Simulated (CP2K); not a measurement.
# A workflow on C6H14O2 (SMILES CCOCCOCC), part 3 of 3

CP2K 2026.2. The steps go on from the part before.

## 4. The doublet anion: a structure relaxation at PM6 (run 3)

File run.inp:

```
&GLOBAL
  PROJECT run
  RUN_TYPE GEO_OPT
  PRINT_LEVEL LOW
&END
&FORCE_EVAL
  METHOD QS
  &DFT
    CHARGE -1
    MULTIPLICITY 2
    UNRESTRICTED_KOHN_SHAM T
    &QS
      METHOD PM6
      EPS_DEFAULT 1.0E-10
      &SE
        &COULOMB
          CUTOFF [angstrom] 50
          RC_RANGE [angstrom] 0
        &END
        &EXCHANGE
          CUTOFF [angstrom] 50
          RC_RANGE [angstrom] 0
        &END
      &END
    &END
    # cluster boundary conditions
    &POISSON
      PERIODIC NONE
      POISSON_SOLVER ANALYTIC
    &END
    &SCF
      SCF_GUESS ATOMIC
      EPS_SCF 1.0E-06
      MAX_SCF 50
      &OT
        MINIMIZER CG
        PRECONDITIONER FULL_ALL
      &END
      &OUTER_SCF
        EPS_SCF 1.0E-06
        MAX_SCF 10
      &END
    &END
    # extra output
    &PRINT
      &MOMENTS
        PERIODIC F
        REFERENCE COM
        MAX_MOMENT 1
      &END
      &MULLIKEN OFF
      &END
      &HIRSHFELD OFF
      &END
    &END
  &END
  # atoms, cell and kinds
  &SUBSYS
    &CELL
      ABC 12.8 12.1 15.3
      PERIODIC NONE
    &END
    &COORD
      C      7.496146     4.805367     5.067406
      C      6.710520     6.095770     4.891513
      O      6.387670     6.708888     6.153431
      C      5.405219     6.000768     6.949200
      C      5.053239     6.986909     8.067320
      O      5.748797     6.660747     9.278769
      C      7.160716     7.017810     9.267374
      C      7.736411     6.285317    10.465715
      H      7.965010     4.491021     4.128479
      H      8.293939     4.934585     5.810610
      H      6.864464     3.980256     5.413458
      H      5.786795     5.944226     4.306784
      H      7.321369     6.892449     4.422993
      H      4.535108     5.745238     6.324216
      H      5.866466     5.081640     7.351205
      H      3.995950     6.896111     8.378563
      H      5.270221     8.027136     7.760580
      H      7.614193     6.701445     8.310117
      H      7.228777     8.114604     9.366341
      H      7.208991     6.566116    11.387267
      H      8.800066     6.506983    10.597924
      H      7.619793     5.199418    10.358437
    &END
    &TOPOLOGY
      &CENTER_COORDINATES
      &END
    &END
  &END
&END
# ionic moves
&MOTION
  &GEO_OPT
    OPTIMIZER BFGS
    MAX_ITER 100
    MAX_FORCE 4.5E-04
    RMS_FORCE 3.0E-04
  &END
  # extra output
  &PRINT
    &TRAJECTORY
      &EACH
        GEO_OPT 1
      &END
    &END
    &FORCES ON
      &EACH
        GEO_OPT 1
      &END
    &END
    &RESTART OFF
    &END
    &RESTART_HISTORY OFF
    &END
  &END
&END
```

Started as:

```console
$ OMP_NUM_THREADS=1 cp2k.psmp -i run.inp -o run.out
```

Output:

```text
CP2K| version string:                                       CP2K version 2026.2
 CP2K| Input file name                                                   run.inp

 GLOBAL| Basis set file name                                           BASIS_SET
 GLOBAL| Potential file name                                           POTENTIAL
 GLOBAL| Coordinate file name                                      __STD_INPUT__
 GLOBAL| Method name                                                        CP2K
 GLOBAL| Project name                                                        run
 GLOBAL| Run type                                                        GEO_OPT
 GLOBAL| FFT library                                                       FFTW3
 GLOBAL| Diagonalization library                                       ScaLAPACK
 GLOBAL| Global print level                                                  LOW
 GLOBAL| Total number of message passing processes                             1
 GLOBAL| Number of threads for this process                                    1
 GLOBAL| CPU model name                                 Intel(R) Xeon(R) 6975P-C

 GENERATE|  Preliminary Number of Bonds generated:                             0
 GENERATE|  Achieved consistency in connectivity generation.

                                   2008 - 2015

 SEMIEMPIRICAL|                             Coulomb Integral cutoff/taper values
 SEMIEMPIRICAL| Cutoff [a.u.]                                             94.486
 SEMIEMPIRICAL| Taper  [a.u.]                                             94.486
 SEMIEMPIRICAL| Range  [a.u.]                                              0.000

 SEMIEMPIRICAL|                            Exchange Integral cutoff/taper values
 SEMIEMPIRICAL| Cutoff [a.u.]                                             94.486
 SEMIEMPIRICAL| Taper  [a.u.]                                             94.486
 SEMIEMPIRICAL| Range  [a.u.]                                              0.000

 TOTAL NUMBERS AND MAXIMUM NUMBERS

  Total number of            - Atomic kinds:                                   3
                             - Atoms:                                         22
                             - Shell sets:                                    30
                             - Shells:                                        30
                             - Primitive Cartesian functions:                180
                             - Cartesian basis functions:                     46
                             - Spherical basis functions:                     46

  Maximum angular momentum of the orbital basis functions:                     1

 SCF PARAMETERS         Density guess:                                    ATOMIC
                        --------------------------------------------------------
                        max_scf:                                              50
                        max_scf_history:                                       0
                        max_diis:                                              4
                        --------------------------------------------------------
                        eps_scf:                                        1.00E-06
                        eps_scf_history:                                0.00E+00
                        eps_diis:                                       0.00E+00
                        eps_eigval:                                     1.00E-05
                        --------------------------------------------------------
                        level_shift [a.u.]:                             0.000000
                        --------------------------------------------------------
                        Outer loop SCF in use
                        No variables optimised in outer loop
                        eps_scf                                         1.00E-06
                        max_scf                                               10
                        No outer loop optimization
                        step_size                                       5.00E-01

 BFGS| Use rational function optimization for step estimation:                NO
 BFGS| Use model Hessian for initial guess:                                  YES
 BFGS| Restart Hessian:                                                       NO
 BFGS| Trust radius:                                                       0.472

 *******************************************************************************
 ***                     STARTING GEOMETRY OPTIMIZATION                      ***
 ***                                   BFGS                                  ***
 *******************************************************************************

 Extrapolation method: initial_guess

 Spin 1

 Number of electrons:                                                         26
 Number of occupied orbitals:                                                 26
 Number of molecular orbitals:                                                26

 Spin 2

 Number of electrons:                                                         25
 Number of occupied orbitals:                                                 25
 Number of molecular orbitals:                                                25

 Number of orbital functions:                                                 46
 Number of independent orbital functions:                                     46

 SCF WAVEFUNCTION OPTIMIZATION

[... 61 lines left out ...]
  outer SCF loop converged in   2 iterations or  118 steps
[... 71 lines left out ...]
 SE_DIPOLE| Dipole type                                             non-periodic
[... 32 lines left out ...]
 OPT| RMS gradient is converged                                               NO
[... 78 lines left out ...]
 OPT| Convergence limit for maximum step size                       0.0030000000
[... 68 lines left out ...]
  outer SCF iter =    1 RMS gradient =   0.48E-06 energy =        -55.3932119858
[... 31 lines left out ...]
 OPT| Maximum gradient is converged                                           NO
[... 65 lines left out ...]
 SE_DIPOLE| Derivative [a.u.]       0.00000000       0.00000000       0.00000000
[... 80 lines left out ...]
  Total energy [eV]:                                        -1507.37873126737281
[... 32 lines left out ...]
 OPT| RMS step size is converged                                              NO
[... 67 lines left out ...]
 SE_DIPOLE| Moment [a.u.]          -1.04111659       1.29435852       2.42260704
[... 67 lines left out ...]
  Step     Update method      Time    Convergence         Total energy    Change
[... 43 lines left out ...]
 OPT| Maximum step size is converged                                          NO
[... 68 lines left out ...]
  outer SCF loop converged in   1 iterations or   13 steps
[... 33 lines left out ...]
 OPT| Convergence limit for RMS gradient                            0.0003000000
[... 69 lines left out ...]
 OPT| Total energy [hartree]                                      -55.3985033614
[... 76 lines left out ...]
  Heat of formation [kcal/mol]:                               -76.22773159061271
[... 32 lines left out ...]
 OPT| Convergence limit for maximum gradient                        0.0004500000
[... 65 lines left out ...]
 SE_DIPOLE| Moment [Debye]         -3.07441737       3.42631791       6.19257679
[... 80 lines left out ...]
  *** SCF run converged in     8 steps ***
[... 38 lines left out ...]
 OPT| Convergence limit for RMS step size                           0.0015000000
[... 67 lines left out ...]
 SE_DIPOLE| Dipole type                                             non-periodic
[... 32 lines left out ...]
 OPT| RMS gradient is converged                                              YES
[... 78 lines left out ...]
 OPT| Convergence limit for maximum step size                       0.0030000000
[... 68 lines left out ...]
  outer SCF iter =    1 RMS gradient =   0.47E-06 energy =        -55.4134499476
[... 31 lines left out ...]
 OPT| Maximum gradient is converged                                          YES
[... 65 lines left out ...]
 SE_DIPOLE| Derivative [a.u.]       0.00000000       0.00000000       0.00000000
[... 80 lines left out ...]
  Total energy [eV]:                                        -1507.87702713324188
[... 32 lines left out ...]
 OPT| RMS step size is converged                                              NO
[... 67 lines left out ...]
 SE_DIPOLE| Moment [a.u.]          -1.14870430       1.77912205       1.13482187
[... 67 lines left out ...]
  Step     Update method      Time    Convergence         Total energy    Change
[... 43 lines left out ...]
 OPT| Maximum step size is converged                                          NO
[... 68 lines left out ...]
  outer SCF loop converged in   1 iterations or   13 steps
[... 33 lines left out ...]
 OPT| Convergence limit for RMS gradient                            0.0003000000
[... 69 lines left out ...]
 OPT| Total energy [hartree]                                      -55.4134866595
[... 76 lines left out ...]
  Heat of formation [kcal/mol]:                               -85.25525937841581
[... 32 lines left out ...]
 OPT| Convergence limit for maximum gradient                        0.0004500000
[... 65 lines left out ...]
 SE_DIPOLE| Moment [Debye]         -2.93598332       4.53361543       2.88972710
[... 74 lines left out ...]
  *** SCF run converged in     6 steps ***
[... 38 lines left out ...]
 OPT| Convergence limit for RMS step size                           0.0015000000
[... 67 lines left out ...]
 SE_DIPOLE| Dipole type                                             non-periodic
[... 32 lines left out ...]
 OPT| RMS gradient is converged                                              YES
[... 7 lines left out ...]
 Extrapolation method: ASPC

 Spin 1

 Number of electrons:                                                         26
 Number of occupied orbitals:                                                 26
 Number of molecular orbitals:                                                26

 Spin 2

 Number of electrons:                                                         25
 Number of occupied orbitals:                                                 25
 Number of molecular orbitals:                                                25

 Number of orbital functions:                                                 46
 Number of independent orbital functions:                                     46

 SCF WAVEFUNCTION OPTIMIZATION

  ----------------------------------- OT ---------------------------------------
  Minimizer      : CG                  : conjugate gradient
  Preconditioner : FULL_ALL            : diagonalization, state selective
  Precond_solver : DEFAULT
  Line search    : 2PNT                : 2 energies, one gradient
  stepsize       :    0.15000000                  energy_gap     :    0.08000000
  eps_taylor     :   0.10000E-15                  max_taylor     :             4
  ----------------------------------- OT ---------------------------------------

  Step     Update method      Time    Convergence         Total energy    Change
  ------------------------------------------------------------------------------
     1 OT CG       0.15E+00    0.0     0.00009272       -55.4134898690 -5.54E+01
     - OT LS       0.60E+00    0.0                      -55.4134926327
     2 OT CG       0.60E+00    0.0     0.00002976       -55.4134977842 -7.92E-06
     - OT LS       0.92E+00    0.0                      -55.4134986238
     3 OT CG       0.92E+00    0.0     0.00000283       -55.4134987385 -9.54E-07
     - OT LS       0.10E+01    0.0                      -55.4134987481
     4 OT CG       0.10E+01    0.0     0.00000089       -55.4134987483 -9.81E-09

  *** SCF run converged in     4 steps ***

  Core-core repulsion energy [eV]:                           5500.10324031539221
  Core Hamiltonian energy [eV]:                             -2475.66538673593914
  Two-electron integral energy [eV]:                        -9064.63167770764994
  Electronic energy [eV]:                                   -7007.98122558976411

  Total energy [eV]:                                        -1507.87798527437235

  Atomic reference energy [eV]:                              1504.18070939857489
  Heat of formation [kcal/mol]:                               -85.26121393678754

  outer SCF iter =    1 RMS gradient =   0.89E-06 energy =        -55.4134987483
  outer SCF loop converged in   1 iterations or    7 steps

 SE_DIPOLE| Dipole type                                             non-periodic
 SE_DIPOLE| Moment [a.u.]          -1.15579383       1.79017660       1.14643421
 SE_DIPOLE| Moment [Debye]         -2.93773460       4.55017462       2.91394484
 SE_DIPOLE| Derivative [a.u.]       0.00000000       0.00000000       0.00000000

 ENERGY| Total FORCE_EVAL ( QS ) energy [hartree]            -55.413498749360031

 OPT| **************************************************************************
 OPT| Step number                                                            100
 OPT| Optimization method                                                   BFGS
 OPT| Total energy [hartree]                                      -55.4134987494
 OPT| Effective energy change [hartree]                            -0.0000027372
 OPT| Predicted energy change [hartree]                            -0.0000018231
 OPT| Scaling factor                                                0.0000000000
 OPT| Step size                                                     0.0110655457
 OPT| Trust radius                                                  0.4724315332
 OPT| Decrease in energy                                                     YES
 OPT| Used time [s]                                                        0.098
 OPT|
 OPT| Maximum step size                                             0.0110655457
 OPT| Convergence limit for maximum step size                       0.0030000000
 OPT| Maximum step size is converged                                          NO
 OPT|
 OPT| RMS step size                                                 0.0039975632
 OPT| Convergence limit for RMS step size                           0.0015000000
 OPT| RMS step size is converged                                              NO
 OPT|
 OPT| Maximum gradient                                              0.0003139582
 OPT| Convergence limit for maximum gradient                        0.0004500000
 OPT| Maximum gradient is converged                                          YES
 OPT|
 OPT| RMS gradient                                                  0.0001204899
 OPT| Convergence limit for RMS gradient                            0.0003000000
 OPT| RMS gradient is converged                                              YES
 OPT| **************************************************************************
 OPT| Estimated peak process memory after this step [MiB]                    191

 *** MAXIMUM NUMBER OF OPTIMIZATION STEPS REACHED ***
 ***        EXITING GEOMETRY OPTIMIZATION         ***

 write_final_structure: Optimization not yet converged, writing XYZ file anyway:
  run-FINAL-1_100.xyz

 write_final_structure: Optimization not yet converged, writing CIF file anyway:
  run-FINAL-1_100.cif

 write_final_structure: Done!

 MEMORY| Estimated peak process memory [MiB]                                 191

 -------------------------------------------------------------------------------
 -                                                                             -
 -                                T I M I N G                                  -
 -                                                                             -
 -------------------------------------------------------------------------------
 SUBROUTINE                       CALLS  ASD         SELF TIME        TOTAL TIME
                                MAXIMUM       AVERAGE  MAXIMUM  AVERAGE  MAXIMUM
 CP2K                                 1  1.0    0.005    0.005   18.082   18.082
 cp_geo_opt                           1  2.0    0.000    0.000   18.072   18.072
 geoopt_bfgs                          1  3.0    0.019    0.019   18.072   18.072
 cp_eval_at                         101  4.0    0.011    0.011   17.919   17.919
 qs_forces                          101  5.0    0.008    0.008   17.905   17.905
 qs_energies                        101  6.0    0.005    0.005   17.156   17.156
 scf_env_do_scf                     101  7.0    0.006    0.006   16.800   16.800
 scf_env_do_scf_inner_loop         1584  8.0    0.099    0.099   15.338   15.338
 qs_scf_new_mos                    1584  9.0    0.011    0.011   12.988   12.988
 qs_scf_loop_do_ot                 1584 10.0    0.009    0.009   12.977   12.977
 dbcsr_multiply_generic           47267 14.0    0.677    0.677   12.413   12.413
 ot_scf_mini                       1584 11.0    0.019    0.019   11.836   11.836
 ot_mini                           1584 12.0    0.008    0.008    6.947    6.947
 make_m2s                         94534 15.0    0.351    0.351    6.159    6.159
 qs_ot_get_derivative              1686 13.0    0.007    0.007    5.517    5.517
 -------------------------------------------------------------------------------

 -------------------------------------------------------------------------------
```

Wall time 19 s (1 thread of Intel Xeon 6975P-C (Granite Rapids), shared host); peak memory 0.18 GiB.

The run stopped without converging.

## 5. Results

The summary covers parts 1 to 3.

| quantity | value |
| --- | --- |
| run 1, PM6: total energy at the end | -55.44290 Eh |
| run 1, PM6: dipole moment | 2.03 D |
| run 1, PM6: heat of formation | -103.7 kcal/mol |
| doublet anion, run 2: total energy | -55.38253 Eh |
| doublet anion, run 2: heat of formation at this unrelaxed shape | -65.8 kcal/mol |
| doublet anion, run 2: largest force on an atom | 2.539 eV/Å |
| doublet anion, run 3 | no result (not converged) |

The optimisation (run 1, PM6) took 54 steps. The measured heat of formation at 298 K is -97.5 kcal/mol (CRC Handbook of Chemistry and Physics); the method is off by -6.2 kcal/mol. 1 of the 3 runs did not end normally.
